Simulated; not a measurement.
# KZnF3: trial inputs, part 2 of 3

Aim: change settings of a sound input for KZnF3 at random, sound and unsound, see how each run ends, and step back from each failure until it runs.

DFT PBE, scalar-relativistic, plane waves, PAW for the reference; the trials change it, as their inputs show. Earlier steps stand in the parts before.

These settings were drawn at random to show what each does; none of the numbers is a converged property of the crystal.

The input of step 2, to which the differences refer:

```yaml
crystal:
  lattice:
    - [4.04741679, 0.0, 0.0]
    - [0.0, 4.04741679, 0.0]
    - [0.0, 0.0, 4.04741679]
  atoms:
    - { symbol: K, position: [0.0, 0.0, 0.0] }
    - { symbol: Zn, position: [0.5, 0.5, 0.5] }
    - { symbol: F, position: [0.0, 0.5, 0.5] }
    - { symbol: F, position: [0.5, 0.0, 0.5] }
    - { symbol: F, position: [0.5, 0.5, 0.0] }
basis:
  ecutwfc: 420
kpoints:
  mp_grid: { grid: [4, 4, 4] }
hamiltonian:
  xc: pbe
scf:
  occupations: { method: gaussian, width: 0.1 }
output:
  forces: true
  stress: true
  eigenvalues: true
```

**4. Trial 2**

input.yaml

```yaml
crystal:
  lattice:
    - [4.0542676024, 0.1282217724, 0.0225697457]
    - [0.1282217724, 4.3521953221, -0.2346465559]
    - [0.0225697457, -0.2346465559, 4.2475902336]
  atoms:
    - { symbol: K, position: [0.0, 0.0, 0.0] }
    - { symbol: Zn, position: [0.5, 0.5, 0.5] }
    - { symbol: F, position: [0.0, 0.5, 0.5] }
    - { symbol: F, position: [0.5, 0.0, 0.5] }
    - { symbol: F, position: [0.5, 0.5, 0.0] }
basis:
  ecutwfc: 360
kpoints:
  mp_grid: { kspacing: 0.89 }
hamiltonian:
  xc: lda
scf:
  occupations: { method: cold, width: 0.026 }
  mixing: { algorithm: msr1, beta: 0.38, ndim: 3, preconditioner: kerker }
  max_iter: 55
output:
  forces: true
  stress: true
  eigenvalues: true
relax:
  adjacent_minimum: "off"
  f_tol: 0.01
  max_steps: 5
  cell: { fix: [volume] }
```

The run is started by

```sh
> dft run input.yaml --threads 1 --pin off --max-ram 1331MiB --backend cpu --events-out ev --progress --plain --runs-dir out
```

Standard output:

```text
Warning: basis.ecutwfc = 360 eV is below the records' recommended 420 eV, and the density's cutoff is lower with it unless basis.ecutrho_ratio is high enough to keep the records' density cutoff: compare with a run at a higher cutoff
Warning: RAYON_NUM_THREADS=1 ignored (pool sized by the plan → 1); use --threads N
The last accepted step is kept in <dir> (removed where the run ends without a failure and the disk answers)
Engine: dft, x86_64-unknown-linux-gnu
Pseudopotentials: kind: paw
Pseudopotential: K, paw, valence charge 9, recommended cutoff 420 eV (normal), K.paw
Pseudopotential: Zn, paw, valence charge 12, recommended cutoff 420 eV (normal), Zn.paw
Pseudopotential: F, paw, valence charge 7, recommended cutoff 420 eV (normal), F.paw
Functional definition: SPW92
  exchange = slater_x
  correlation = pw_c
Crystal: 5 atoms, lattice volume = 74.652 Å³
Basis set: ecut = 360 eV, 1159 PW (Γ)
Bands: 26, of which v1, the nominal top of the filled ones, is band 21 counted from 1 (20 counted from 0)
Symmetry: 2 space group operations
Space group: P-1 (ITA 2), of the structure as read, at distance tolerance 4.2e-5 Å
k-points: 8
Non-local potential: K, projectors of the file, l = 0: 3, l = 1: 2, l = 2: 2
Non-local potential: Zn, projectors of the file, l = 0: 2, l = 1: 2, l = 2: 3, l = 3: 1
Non-local potential: F, projectors of the file, l = 0: 2, l = 1: 2, l = 2: 1
PAW form: soft (Blöchl's): semilocal exchange-correlation on the pseudo side does not see the compensation charge
PAW frozen core: K, regenerated for the run's functional, and the local potential with it (the file was generated under x = pbe(κ = 0.804, μ = 0.2195149727645171), c = pbe(β = 0.06672455060314922))
PAW frozen core: Zn, regenerated for the run's functional, and the local potential with it (the file was generated under x = pbe(κ = 0.804, μ = 0.2195149727645171), c = pbe(β = 0.06672455060314922))
PAW frozen core: F, regenerated for the run's functional, and the local potential with it (the file was generated under x = pbe(κ = 0.804, μ = 0.2195149727645171), c = pbe(β = 0.06672455060314922))
PAW one-centre angular grid: K, 110 points (default); XC on 64 Gauss nodes
PAW one-centre angular grid: Zn, 590 points (default); XC on 64 Gauss nodes
PAW one-centre angular grid: F, 110 points (default); XC on 64 Gauss nodes
Initial density: superposition of atomic densities (neutral atoms: chi_scale 0, normalization atom), corrected by the library's trained network
Initial wavefunctions: pseudopotential atomic-orbital guess
Functional: x = slater, c = lda
SCF iter   1: F=—  HF=-7127.607854 eV  |F-HF|=—  |Δ(HF+E_count)|=         —  Δρ=2.30e-2  dr2=2.43e-1  ethr=1.77e-3  ⟨swp⟩=8.0  Hψ=1017  notcnv=0
SCF iter   2: F=—  HF=-7127.542118 eV  |F-HF|=—  |Δ(HF+E_count)|=   6.57e-2  S|Δr|=    0.00e0  Δρ=6.28e-3  dr2=2.22e-2  ethr=5.78e-4  ⟨swp⟩=2.5  Hψ=412  notcnv=0  defer=5
SCF iter   3: F=—  HF=-7127.537127 eV  |F-HF|=—  |Δ(HF+E_count)|=   4.99e-3  S|Δr|=    0.00e0  Δρ=2.45e-3  dr2=2.69e-3  ethr=5.29e-5  ⟨swp⟩=2.0  Hψ=311  notcnv=0  defer=8
SCF iter   4: F=—  HF=-7127.536860 eV  |F-HF|=—  |Δ(HF+E_count)|=   2.67e-4  S|Δr|=    0.00e0  Δρ=6.84e-4  dr2=2.24e-4  ethr=6.41e-6  ⟨swp⟩=2.1  Hψ=314  notcnv=0  defer=8
SCF iter   5: F=—  HF=-7127.536837 eV  |F-HF|=—  |Δ(HF+E_count)|=   2.28e-5  S|Δr|=    0.00e0  Δρ=3.00e-4  dr2=7.24e-5  ethr=5.33e-7  ⟨swp⟩=2.0  Hψ=358  notcnv=0  defer=8
SCF iter   6: F=—  HF=-7127.536820 eV  |F-HF|=—  |Δ(HF+E_count)|=   1.71e-5  S|Δr|=    0.00e0  Δρ=1.63e-4  dr2=2.38e-5  ethr=1.72e-7  ⟨swp⟩=2.0  Hψ=296  notcnv=0  defer=8
SCF iter   7: F=—  HF=-7127.536826 eV  |F-HF|=—  |Δ(HF+E_count)|=   6.33e-6  S|Δr|=    0.00e0  Δρ=8.68e-5  dr2=7.54e-6  ethr=5.66e-8  ⟨swp⟩=2.5  Hψ=345  notcnv=0  defer=8
SCF iter   8: F=—  HF=-7127.536826 eV  |F-HF|=—  |Δ(HF+E_count)|=   6.79e-7  S|Δr|=    0.00e0  Δρ=7.70e-5  dr2=3.59e-6  ethr=1.79e-8  ⟨swp⟩=2.0  Hψ=351  notcnv=0  defer=8
SCF iter   9: F=—  HF=-7127.536825 eV  |F-HF|=—  |Δ(HF+E_count)|=   1.02e-6  S|Δr|=    0.00e0  Δρ=2.23e-5  dr2=7.29e-7  ethr=8.56e-9  ⟨swp⟩=2.0  Hψ=350  notcnv=0  defer=8
SCF iter  10: F=—  HF=-7127.536824 eV  |F-HF|=—  |Δ(HF+E_count)|=   2.67e-7  S|Δr|=    0.00e0  Δρ=1.38e-5  dr2=1.77e-7  ethr=1.74e-9  ⟨swp⟩=2.9  Hψ=377  notcnv=0  defer=8
SCF iter  11: F=—  HF=-7127.536824 eV  |F-HF|=—  |Δ(HF+E_count)|=   1.01e-9  S|Δr|=    0.00e0  Δρ=1.38e-5  dr2=8.04e-8  ethr=2.38e-10  ⟨swp⟩=7.9  Hψ=803  notcnv=0
SCF iter  12: F=-7127.536824 eV  HF=-7127.536824 eV  |F-HF|=1.01e-9  |Δ(HF+E_count)|=   5.76e-8  S|Δr|=    0.00e0  Δρ=3.50e-6  dr2=1.07e-8  ethr=1.91e-10  ⟨swp⟩=4.0  Hψ=623  notcnv=0
SCF 1 converged in 12 iterations: F = -7127.536824 eV  dr2 = 1.07e-8
relax step   1: F+E_penalty+E_count = -7127.53682438 eV  Δ(F+E_penalty+E_count) = +0.000e0 eV  max|allowed force component| = 0.000e0 eV/Å  Δτ_max = 0.0000 Å  P = -10.683 GPa  Ω = 74.652 Å³  fix = [volume]  reactions: volume -10.683 GPa  (12 SCF iters, dr2 threshold 1.00e-7 eV, accepted)
Basis set: ecut = 360 eV, 1155 PW (Γ)
Initial density: handed on by an earlier stage of this run
Initial wavefunctions: those handed on with the density
iter 1 solved again at ethr=1.57e-5 eV; its pass at ethr=3.10e-3 eV (dr2=6.59e-3 eV) is discarded
SCF iter   1: F=—  HF=-7127.589761 eV  |F-HF|=—  |Δ(HF+E_count)|=         —  Δρ=5.86e-3  dr2=6.70e-3  ethr=1.57e-5  ⟨swp⟩=1.5  Hψ=1262  notcnv=0
SCF iter   2: F=—  HF=-7127.589499 eV  |F-HF|=—  |Δ(HF+E_count)|=   2.62e-4  S|Δr|=    0.00e0  Δρ=3.84e-3  dr2=3.32e-3  ethr=1.57e-5  ⟨swp⟩=1.2  Hψ=210  notcnv=0
SCF iter   3: F=—  HF=-7127.589421 eV  |F-HF|=—  |Δ(HF+E_count)|=   7.87e-5  S|Δr|=    0.00e0  Δρ=4.94e-4  dr2=1.67e-4  ethr=7.89e-6  ⟨swp⟩=2.6  Hψ=374  notcnv=0
SCF iter   4: F=—  HF=-7127.589435 eV  |F-HF|=—  |Δ(HF+E_count)|=   1.45e-5  S|Δr|=    0.00e0  Δρ=3.09e-4  dr2=5.42e-5  ethr=3.97e-7  ⟨swp⟩=2.0  Hψ=314  notcnv=0
SCF iter   5: F=—  HF=-7127.589434 eV  |F-HF|=—  |Δ(HF+E_count)|=   1.10e-6  S|Δr|=    0.00e0  Δρ=1.42e-4  dr2=1.57e-5  ethr=1.29e-7  ⟨swp⟩=2.0  Hψ=313  notcnv=0
SCF iter   6: F=—  HF=-7127.589434 eV  |F-HF|=—  |Δ(HF+E_count)|=   5.54e-7  S|Δr|=    0.00e0  Δρ=9.52e-5  dr2=5.66e-6  ethr=3.74e-8  ⟨swp⟩=2.0  Hψ=297  notcnv=0
SCF iter   7: F=—  HF=-7127.589435 eV  |F-HF|=—  |Δ(HF+E_count)|=   2.20e-7  S|Δr|=    0.00e0  Δρ=6.16e-5  dr2=2.15e-6  ethr=1.35e-8  ⟨swp⟩=2.0  Hψ=367  notcnv=0
SCF iter   8: F=-7127.589434 eV  HF=-7127.589434 eV  |F-HF|=2.49e-7  |Δ(HF+E_count)|=   2.91e-7  S|Δr|=    0.00e0  Δρ=1.73e-5  dr2=2.92e-7  ethr=1.19e-9  ⟨swp⟩=3.2  Hψ=814  notcnv=0
SCF 2 converged in 8 iterations: F = -7127.589434 eV  dr2 = 2.92e-7
relax step   2: F+E_penalty+E_count = -7127.58943415 eV  Δ(F+E_penalty+E_count) = -5.261e-2 eV  max|allowed force component| = 0.000e0 eV/Å  Δτ_max = 0.0000 Å  P = -11.429 GPa  Ω = 74.652 Å³  energy of the carried Pulay correction = -1.539e-3 eV  fix = [volume]  reactions: volume -11.429 GPa  (8 SCF iters, dr2 threshold 5.00e-7 eV, accepted)
Basis set: ecut = 360 eV, 1157 PW (Γ)
iter 1 solved again at ethr=1.48e-6 eV; its pass at ethr=3.10e-3 eV (dr2=6.21e-4 eV) is discarded
SCF iter   1: F=—  HF=-7127.602822 eV  |F-HF|=—  |Δ(HF+E_count)|=         —  Δρ=1.66e-3  dr2=5.83e-4  ethr=1.48e-6  ⟨swp⟩=2.0  Hψ=1261  notcnv=0
SCF iter   2: F=—  HF=-7127.602792 eV  |F-HF|=—  |Δ(HF+E_count)|=   2.95e-5  S|Δr|=    0.00e0  Δρ=1.09e-3  dr2=2.95e-4  ethr=1.39e-6  ⟨swp⟩=1.0  Hψ=208  notcnv=0
SCF iter   3: F=—  HF=-7127.602772 eV  |F-HF|=—  |Δ(HF+E_count)|=   2.04e-5  S|Δr|=    0.00e0  Δρ=1.50e-4  dr2=2.52e-5  ethr=7.02e-7  ⟨swp⟩=2.0  Hψ=241  notcnv=0
SCF iter   4: F=—  HF=-7127.602770 eV  |F-HF|=—  |Δ(HF+E_count)|=   1.24e-6  S|Δr|=    0.00e0  Δρ=9.82e-5  dr2=7.70e-6  ethr=5.99e-8  ⟨swp⟩=2.0  Hψ=326  notcnv=0
SCF iter   5: F=—  HF=-7127.602770 eV  |F-HF|=—  |Δ(HF+E_count)|=   3.78e-7  S|Δr|=    0.00e0  Δρ=6.45e-5  dr2=3.89e-6  ethr=1.83e-8  ⟨swp⟩=2.0  Hψ=315  notcnv=0
SCF iter   6: F=—  HF=-7127.602769 eV  |F-HF|=—  |Δ(HF+E_count)|=   1.24e-6  S|Δr|=    0.00e0  Δρ=2.52e-5  dr2=6.78e-7  ethr=9.25e-9  ⟨swp⟩=2.0  Hψ=310  notcnv=0
SCF iter   7: F=-7127.602768 eV  HF=-7127.602769 eV  |F-HF|=1.36e-7  |Δ(HF+E_count)|=   9.27e-8  S|Δr|=    0.00e0  Δρ=1.99e-5  dr2=2.83e-7  ethr=1.19e-9  ⟨swp⟩=5.8  Hψ=875  notcnv=0
SCF 3 converged in 7 iterations: F = -7127.602768 eV  dr2 = 2.83e-7
relax step   3: F+E_penalty+E_count = -7127.60276846 eV  Δ(F+E_penalty+E_count) = -1.333e-2 eV  max|allowed force component| = 0.000e0 eV/Å  Δτ_max = 0.0000 Å  P = -11.169 GPa  Ω = 74.652 Å³  energy of the carried Pulay correction = -4.248e-4 eV  fix = [volume]  reactions: volume -11.169 GPa  (7 SCF iters, dr2 threshold 5.00e-7 eV, accepted)
[... 10 lines left out ...]
relax step   4: F+E_penalty+E_count = -7127.60610208 eV  Δ(F+E_penalty+E_count) = -3.334e-3 eV  max|allowed force component| = 0.000e0 eV/Å  Δτ_max = 0.0000 Å  P = -11.281 GPa  Ω = 74.652 Å³  energy of the carried Pulay correction = +4.820e-4 eV  fix = [volume]  reactions: volume -11.281 GPa  (7 SCF iters, dr2 threshold 5.00e-7 eV, accepted)
[... 15 lines left out ...]
relax step   5: F+E_penalty+E_count = -7127.60629633 eV  Δ(F+E_penalty+E_count) = -1.942e-4 eV  max|allowed force component| = 0.000e0 eV/Å  Δτ_max = 0.0000 Å  P = -11.306 GPa  Ω = 74.652 Å³  energy of the carried Pulay correction = +6.192e-4 eV  fix = [volume]  reactions: volume -11.306 GPa  (12 SCF iters, accepted)
Initial wavefunctions: pseudopotential atomic-orbital guess (no wavefunctions were taken with the density)
iter 1 solved again at ethr=5.77e-7 eV; its pass at ethr=3.10e-3 eV (dr2=2.42e-4 eV) is discarded
SCF iter   1: F=—  HF=-7127.630151 eV  |F-HF|=—  |Δ(HF+E_count)|=         —  Δρ=1.53e-3  dr2=1.88e-4  ethr=5.77e-7  ⟨swp⟩=2.5  Hψ=1409  notcnv=0
SCF iter   2: F=—  HF=-7127.630621 eV  |F-HF|=—  |Δ(HF+E_count)|=   4.69e-4  S|Δr|=    0.00e0  Δρ=9.62e-4  dr2=7.38e-5  ethr=4.48e-7  ⟨swp⟩=1.0  Hψ=208  notcnv=0
SCF iter   3: F=—  HF=-7127.630932 eV  |F-HF|=—  |Δ(HF+E_count)|=   3.11e-4  S|Δr|=    0.00e0  Δρ=1.21e-4  dr2=4.09e-6  ethr=1.76e-7  ⟨swp⟩=2.1  Hψ=369  notcnv=0
SCF iter   4: F=—  HF=-7127.630930 eV  |F-HF|=—  |Δ(HF+E_count)|=   1.66e-6  S|Δr|=    0.00e0  Δρ=2.29e-5  dr2=2.87e-7  ethr=9.74e-9  ⟨swp⟩=2.0  Hψ=340  notcnv=0
SCF iter   5: F=—  HF=-7127.630930 eV  |F-HF|=—  |Δ(HF+E_count)|=   3.70e-8  S|Δr|=    0.00e0  Δρ=1.17e-5  dr2=9.80e-8  ethr=6.84e-10  ⟨swp⟩=2.0  Hψ=294  notcnv=0
SCF iter   6: F=—  HF=-7127.630930 eV  |F-HF|=—  |Δ(HF+E_count)|=   1.47e-8  S|Δr|=    0.00e0  Δρ=9.04e-6  dr2=4.36e-8  ethr=2.33e-10  ⟨swp⟩=2.0  Hψ=316  notcnv=0
SCF iter   7: F=—  HF=-7127.630930 eV  |F-HF|=—  |Δ(HF+E_count)|=   1.45e-8  S|Δr|=    0.00e0  Δρ=1.80e-6  dr2=1.70e-9  ethr=1.04e-10  ⟨swp⟩=2.1  Hψ=332  notcnv=0
SCF iter   8: F=—  HF=-7127.630930 eV  |F-HF|=—  |Δ(HF+E_count)|=  5.12e-10  S|Δr|=    0.00e0  Δρ=7.43e-7  dr2=5.76e-10  ethr=4.04e-12  ⟨swp⟩=2.2  Hψ=316  notcnv=0
SCF iter   9: F=—  HF=-7127.630930 eV  |F-HF|=—  |Δ(HF+E_count)|=  3.55e-11  S|Δr|=    0.00e0  Δρ=6.76e-7  dr2=2.70e-10  ethr=1.37e-12  ⟨swp⟩=2.0  Hψ=357  notcnv=0
SCF iter  10: F=—  HF=-7127.630930 eV  |F-HF|=—  |Δ(HF+E_count)|=  7.64e-11  S|Δr|=    0.00e0  Δρ=2.39e-7  dr2=6.67e-11  ethr=1.00e-12  ⟨swp⟩=2.0  Hψ=349  notcnv=0
SCF iter  11: F=-7127.630930 eV  HF=-7127.630930 eV  |F-HF|=1.36e-11  |Δ(HF+E_count)|=  7.28e-12  S|Δr|=    0.00e0  Δρ=1.50e-7  dr2=1.80e-11  ethr=1.00e-12  ⟨swp⟩=4.0  Hψ=610  notcnv=0
SCF 6 converged in 11 iterations: F = -7127.630930 eV  dr2 = 1.80e-11
relax step   6: F+E_penalty+E_count = -7127.63093031 eV  Δ(F+E_penalty+E_count) = -2.463e-2 eV  max|allowed force component| = 0.000e0 eV/Å  Δτ_max = 0.0000 Å  P = -10.981 GPa  Ω = 74.652 Å³  fix = [volume]  reactions: volume -10.981 GPa  stress off target by 1.89e0 GPa on what of the cell is left free  SCF on the basis re-selected at this cell (its energy is not comparable with the rows above)  (11 SCF iters)
basis re-selected at this cell: Δ(F+E_penalty+E_count) = -2.463e-2 eV, ΔP = +0.325 GPa vs the last step (what re-selecting the basis moved, of the pressure what is left beyond the Pulay correction that the steps carried, after the strain that the cell walked since its last selection, with what the two solves' SCF thresholds leave and, on support functions, any second-order correction that the steps lacked; it is no measure of the basis error at this ecutwfc). This SCF's stress stands 1.89e0 GPa from its target on what of the cell is left free (relax.cell.stress_tol is 5.00e-2 GPa) and its largest allowed force component is 0.00e0 eV/Å (relax.f_tol is 1.00e-2 eV/Å): not within both, so this SCF does not close the relaxation
Step failed. What follows is not a result of the run: it is the report of the last solve that finished, which converged after 11 SCF iterations.
Free energy (F): -7127.630930 eV
Harris-Foulkes:  -7127.630930 eV  (|F-HF|=1.36e-11)
Internal energy: -7127.630930 eV  (E = F + TS)
E sigma→0 (E₀):  -7127.630930 eV
Fermi energy:    3.784748 eV
Step filling:    the computed levels leave a gap of 3.2502 eV = 125.0 smearing widths at the electron count; against every level under it full and every level over it empty, smearing changes F+E_penalty+E_count by +0.00e0 meV and its σ→0 estimate by +0.00e0 meV
--- Per-component energies (eV) ---
  E_band       = -212.561045
  E_kinetic    = 999.824088
  E_local      = -4229.475021  (includes V_loc(G=0)·N_el)
  E_nonlocal   = 863.936316
  E_hartree    = 1656.079285
  E_xc         = -499.838272
  E_vxc        = -516.857201  (∫ρ·V_xc dr)
  E_paw        = -3068.129495  (= ΣΔE_a)
  E_vpaw       = -642.159397  (= ΣTr[D̂ρ^β])
  E_aug_tail   = 0.011546  (compensation charges beyond the density's cutoff)
  E_ewald      = -2852.193775
  E_core_change = 2.154396  (= ΣΔE_core)
  E_smearing   = -0.000000  (= −TS)
  E_closure    = -0.000000  (closes the sum)
  Σ components = -7127.630930   (vs F -7127.630930, Δ=0.00e0)
--- Forces (eV/Å), atoms counted from 1 ---
  atom   1  K      0.00000000     0.00000000     0.00000000
  atom   2  Zn     0.00000000     0.00000000     0.00000000
  atom   3  F      0.00000000     0.00000000     0.00000000
  atom   4  F      0.00000000     0.00000000     0.00000000
  atom   5  F      0.00000000     0.00000000     0.00000000
  max |Σ_I F_I| component: 0.00e0 eV/Å
--- Stress (GPa, compression-positive) ---
      -10.184667      -0.803030      -0.230778
       -0.803030     -11.519481       1.409716
       -0.230778       1.409716     -11.240026
  P = ⅓ Tr σ = -10.9814 GPa (-109.814 kbar)
--- Band table (eV; the first three rows and the last of 8) ---
  k-point 0: bands = ["-24.1251", "-18.2410", "-17.7225", "-17.5574", "-7.8265", "-7.7922", "-7.7815", "-1.3402", "-1.3277", "-1.3157", "-1.2964", "-1.1786", "-1.0946", "-1.0329", "-1.0214", "0.6831", "0.7254", "0.8278", "0.8714", "0.9696", "1.0589", "5.3914", "10.8562", "10.9821", "11.1069", "13.1693"]
  k-point 1: bands = ["-24.1130", "-18.1437", "-17.7564", "-17.6048", "-7.8101", "-7.7850", "-7.7528", "-2.6796", "-1.5242", "-1.5094", "-1.3095", "-1.2180", "-1.0606", "-0.9344", "-0.0031", "0.4974", "0.6190", "0.7071", "0.8965", "0.9102", "0.9403", "7.8928", "9.9975", "11.8265", "12.8454", "13.3074"]
  k-point 2: bands = ["-24.1143", "-18.1752", "-17.7014", "-17.6352", "-7.8077", "-7.7761", "-7.7572", "-2.5182", "-1.4874", "-1.4802", "-1.3048", "-1.2425", "-1.0590", "-1.0407", "-0.0459", "0.5149", "0.5742", "0.7224", "0.8087", "0.9706", "0.9897", "7.7987", "9.9264", "11.7376", "12.9789", "13.2439"]
  k-point 7: bands = ["-24.0959", "-17.9928", "-17.7589", "-17.6234", "-7.9334", "-7.9153", "-7.8976", "-3.2766", "-2.6657", "-2.4723", "-1.8606", "-1.8169", "-1.7326", "0.5198", "0.5522", "0.5928", "1.2516", "1.2853", "1.3151", "2.0139", "2.1413", "10.1889", "10.5144", "10.6035", "11.1823", "13.6498"]
End of that report.
this run last wrote the structure of step 6 to <dir>
Error: variable-cell relaxation did not converge after 6 `relax_step` rows, as none of its last 1 fresh-basis SCF(s) at a relaxed cell met both thresholds with a finite energy. The last misses `relax.cell.stress_tol`: largest allowed force component 0.00e0 eV/Å (`relax.f_tol` 1.00e-2 eV/Å), stress off the target on the free part of the cell 1.89e0 GPa (`relax.cell.stress_tol` 5.00e-2 GPa), F+E_penalty+E_count -7127.63093031 eV. The closest is row 6, whose structure comes with this error. Larger ratio of force or stress to its threshold at each such SCF whose figures are numbers: 37.841. The dense FFT grid had 27×27×27 points at the cell where the steps before the first such SCF started and at every such SCF. After the last such SCF `relax.max_steps` ran out. If the threshold ratios fall while the rows' cell is stable, continue in a new run from this error's structure with a larger `relax.max_steps`. Ratios that fall only as the cell collapses won't converge, and for ratios that don't fall see `relax.cell`. Where this run's directory can be resumed (`checkpoint.write`), a resume goes on for up to `relax.max_steps` more
  cell:  # Å, volume = 74.6519 Å³
    - [4.117160217432542, 0.06097969844334304, 0.015780792336361003]
    - [0.059588374405796785, 4.291900851062785, -0.10191164229138558]
    - [0.01564586768548624, -0.103055745212496, 4.228066164648898]
  atoms:
    - { symbol: K, position: [0.0, 0.0, 0.0] }
    - { symbol: Zn, position: [0.4999999999999998, 0.49999999999999967, 0.4999999999999999] }
    - { symbol: F, position: [3.903127820947816e-18, 0.4999999999999997, 0.49999999999999983] }
    - { symbol: F, position: [0.49999999999999983, 3.469446951953614e-18, 0.4999999999999999] }
    - { symbol: F, position: [0.49999999999999983, 0.4999999999999999, 3.469446951953614e-18] }
```

It took 16 s on 1 thread of an x86-64 CPU, shared host; peak memory 0.31 GiB.


(Part 2 of 3 ends here.)
